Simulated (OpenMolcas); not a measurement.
# Tc⁵⁺ among point charges: CASSCF and CASPT2 levels and susceptibility, part 2 of 2

Aim: the splitting of the states of Tc⁵⁺ in the field of 5 point charges, its lowest levels with spin-orbit coupling and its magnetic susceptibility.

OpenMolcas 26.06; ANO-RCC-VTZP, DKH2, active space 2 electrons in 5 orbitals (4d), orbitals: per spin and parity. Surroundings: 5 point charges of -2 e arranged as a square pyramid (C4v), 2.14 Å from the ion, with the axial distance 1.947 Å.

### Step 6. CASPT2: IPEA 0.25, imaginary shift 0.1 (closed shells correlated: 4s 4p)

The input, a.inp:

```
>>> COPY JOB001 $Project.JobIph
&CASPT2
Multistate=10 1 2 3 4 5 6 7 8 9 10
NoMult
Frozen=14
IPEA=0.25
Imaginary=0.1
MaxIter=60
WThr=0.0 0.3 0.05
PrWF=0.5
NoMix
>>> COPY JOB002 $Project.JobIph
&CASPT2
Multistate=15 1 2 3 4 5 6 7 8 9 10 11 12 13 14 15
NoMult
Frozen=14
IPEA=0.25
Imaginary=0.1
MaxIter=60
WThr=0.0 0.3 0.05
PrWF=0.5
NoMix
```

Output:

```text
Orbital specifications:
      -----------------------

      Symmetry species                           1
                                                 a
      Frozen orbitals                           14
      Inactive orbitals                          4
      Active orbitals                            5
      Secondary orbitals                        45
      Deleted orbitals                           0
      Number of basis functions                 68
Type of calculation                        SS-CASPT2
      Fock operator                              state-specific
      IPEA shift                                 0.25
      Real shift                                 0.00
      Imaginary shift                            0.10
      The input orbitals will be transformed to quasi-canonical
Reference energy:       -4289.7482149000
      E2 (Non-variational):      -0.2644890621
      Shift correction:          -0.0000837932
      E2 (Variational):          -0.2645728553
      Total energy:           -4290.0127877553
      Residual norm:              0.0000005633
      Reference weight:           0.95756
      Contributions to the CASPT2 correlation energy
      Active & Virtual Only:         -0.0052960588
      One Inactive Excited:          -0.0975252861
      Two Inactive Excited:          -0.1616677172
Reference energy:       -4289.7392630551
      E2 (Non-variational):      -0.2657608443
      Shift correction:          -0.0000863910
      E2 (Variational):          -0.2658472353
      Total energy:           -4290.0051102904
      Residual norm:              0.0000000625
      Reference weight:           0.95699
      Contributions to the CASPT2 correlation energy
      Active & Virtual Only:         -0.0053048707
      One Inactive Excited:          -0.0985560498
      Two Inactive Excited:          -0.1618999238
::    CASPT2 Root  1     Total energy:  -4290.01278776
::    CASPT2 Root  2     Total energy:  -4290.00511029
::    CASPT2 Root  3     Total energy:  -4290.00511030
::    CASPT2 Root  4     Total energy:  -4289.99151944
::    CASPT2 Root  5     Total energy:  -4289.98785565
::    CASPT2 Root  6     Total energy:  -4289.98785568
::    CASPT2 Root  7     Total energy:  -4289.96672128
::    CASPT2 Root  8     Total energy:  -4289.94694190
::    CASPT2 Root  9     Total energy:  -4289.94694190
::    CASPT2 Root 10     Total energy:  -4289.90613432
Orbital specifications:
      -----------------------

      Symmetry species                           1
                                                 a
      Frozen orbitals                           14
      Inactive orbitals                          4
      Active orbitals                            5
      Secondary orbitals                        45
      Deleted orbitals                           0
      Number of basis functions                 68
Type of calculation                        SS-CASPT2
      Fock operator                              state-specific
      IPEA shift                                 0.25
      Real shift                                 0.00
      Imaginary shift                            0.10
      The input orbitals will be transformed to quasi-canonical
Reference energy:       -4289.6905090979
      E2 (Non-variational):      -0.2767522552
      Shift correction:          -0.0001055190
      E2 (Variational):          -0.2768577742
      Total energy:           -4289.9673668721
      Residual norm:              0.0000009737
      Reference weight:           0.95351
      Contributions to the CASPT2 correlation energy
      Active & Virtual Only:         -0.0138440497
      One Inactive Excited:          -0.0960921585
      Two Inactive Excited:          -0.1668160470
Reference energy:       -4289.6877265102
      E2 (Non-variational):      -0.2751583112
      Shift correction:          -0.0000963716
      E2 (Variational):          -0.2752546828
      Total energy:           -4289.9629811930
      Residual norm:              0.0000007332
      Reference weight:           0.95451
      Contributions to the CASPT2 correlation energy
      Active & Virtual Only:         -0.0127065637
      One Inactive Excited:          -0.0970053076
      Two Inactive Excited:          -0.1654464399
::    CASPT2 Root  1     Total energy:  -4289.96736687
::    CASPT2 Root  2     Total energy:  -4289.96298119
::    CASPT2 Root  3     Total energy:  -4289.95411289
::    CASPT2 Root  4     Total energy:  -4289.95411289
::    CASPT2 Root  5     Total energy:  -4289.94409338
::    CASPT2 Root  6     Total energy:  -4289.93426977
::    CASPT2 Root  7     Total energy:  -4289.93408548
::    CASPT2 Root  8     Total energy:  -4289.93408552
::    CASPT2 Root  9     Total energy:  -4289.93016756
::    CASPT2 Root 10     Total energy:  -4289.90778782
::    CASPT2 Root 11     Total energy:  -4289.90732904
::    CASPT2 Root 12     Total energy:  -4289.90732902
::    CASPT2 Root 13     Total energy:  -4289.87782566
::    CASPT2 Root 14     Total energy:  -4289.88012520
::    CASPT2 Root 15     Total energy:  -4289.79705820
```

Time for this run: 6.1 s (1 thread, shared host).

SS-CASPT2: lowest energy less the reference's lowest, -0.2646 hartree; reference weights 0.949 to 0.958.

Spin-free states:

```
  state  degeneracy  E (cm-1)  free-ion L (%)
triplet           1         0          F (95)
triplet           2      1685          F (99)
triplet           1      4668         F (100)
triplet           2      5472          F (93)
singlet           1      9969          D (88)
triplet           1     10110         F (100)
singlet           1     10931          D (72)
singlet           2     12878          D (81)
triplet           2     14451          P (92)
singlet           1     15077          D (67)
singlet           1     17233          G (76)
singlet           2     17273          G (92)
singlet           1     18133          G (88)
singlet           1     23045          G (72)
singlet           2     23146          G (89)
triplet           1     23408          P (95)
singlet           1     29116          G (89)
singlet           1     29621         G (100)
singlet           1     47347          S (92)
```

With spin-orbit coupling:

| E (cm-1) | Degeneracy | 2S+1 | g |
| --- | --- | --- | --- |
| 0 | 1 | 3 |  |
| 590 | 2 | 3 | 0.00 0.00 3.19 |
| 1980 | 1 | 3 |  |
| 2890 | 1 | 3 |  |
| 2940 | 1 | 3 |  |
| 3340 | 2 | 3 | 0.00 0.00 0.49 |
| 4130 | 1 | 3 |  |
| 5060 | 1 | 3 |  |
| 6060 | 1 | 3 |  |
| 6300 | 2 | 3 | 0.00 0.00 2.05 |
| 6830 | 2 | 3 | 0.00 0.00 3.80 |
| 6860 | 1 | 3 |  |
| 8320 | 1 | 3 |  |
| 8320 | 1 | 3 |  |
| 11850 | 1 | 1 |  |
| 11870 | 2 | 3 | 0.00 0.00 5.16 |
| 11930 | 1 | 3 |  |
| 12250 | 1 | 1 |  |
| 14070 | 2 | 1 | 0.00 0.00 1.19 |
| 14780 | 1 | 3 |  |
| 15470 | 1 | 3 |  |
| 16470 | 2 | 3 | 0.00 0.00 1.77 |
| 16670 | 1 | 3 |  |
| 16870 | 1 | 3 |  |

Powder χT (cm³ K/mol): 0.00 at 2 K, 0.00 at 5 K, 0.00 at 10 K, 0.01 at 20 K, 0.01 at 50 K, 0.03 at 100 K, 0.04 at 150 K, 0.06 at 200 K, 0.09 at 250 K, 0.12 at 300 K.

### Step 7. The methods side by side

A. CASSCF
B. SS-CASPT2, IPEA 0.25, imaginary shift 0.1 (closed shells correlated: 4s 4p)

```
method  ground state  first state of that spin (cm-1)  first gap with spin-orbit (cm-1)  χT at 300 K
     A       triplet                     triplet 1965                             560.5         0.13
     B       triplet                     triplet 1685                             588.0         0.12
```

### Step 8. Outcome

The summary covers parts 1 to 2.

```
                                            quantity                                                                        value
                                              method  SS-CASPT2, IPEA 0.25, imaginary shift 0.1 (closed shells correlated: 4s 4p)
                              spin-free ground state                                          triplet, 1-fold in its orbital part
first state of the same spin within the active space                                                         triplet at 1690 cm⁻¹
                                        lowest level                                                                       1-fold
                                          next level                                                                   588.0 cm⁻¹
                                         χT at 300 K                                                               0.12 cm³ K/mol
                           effective moment at 300 K                                                                      0.98 μB
```

Cost by method:

```
                                              method  time of its own steps  time with the reference
                                           A. CASSCF                  6.6 s                    6.6 s
B. SS-CASPT2, IPEA 0.25, imaginary shift 0.1, +4s 4p                  6.1 s                     13 s
```

Times are of one thread on a shared host.

What this shows: The spin-free ground state (triplet) comes to 95 % from free-ion F terms and keeps the highest spin of the shell. χT at 300 K is 0.12, against 1.00 cm³ K/mol for the spin alone, so spin-orbit coupling lowers it. The field of point charges can differ much from that of real complexes. This is an electrostatic model: the charges have no orbitals.

Cost: of two timed runs behind this, the shorter took 6.1 s of wall time and the longer 6.6 s, on one thread (processor not recorded). Launch command: `OMP_NUM_THREADS=1 MOLCAS_MEM=1689 MOLCAS_PROJECT=a pymolcas a.inp > a.log`.
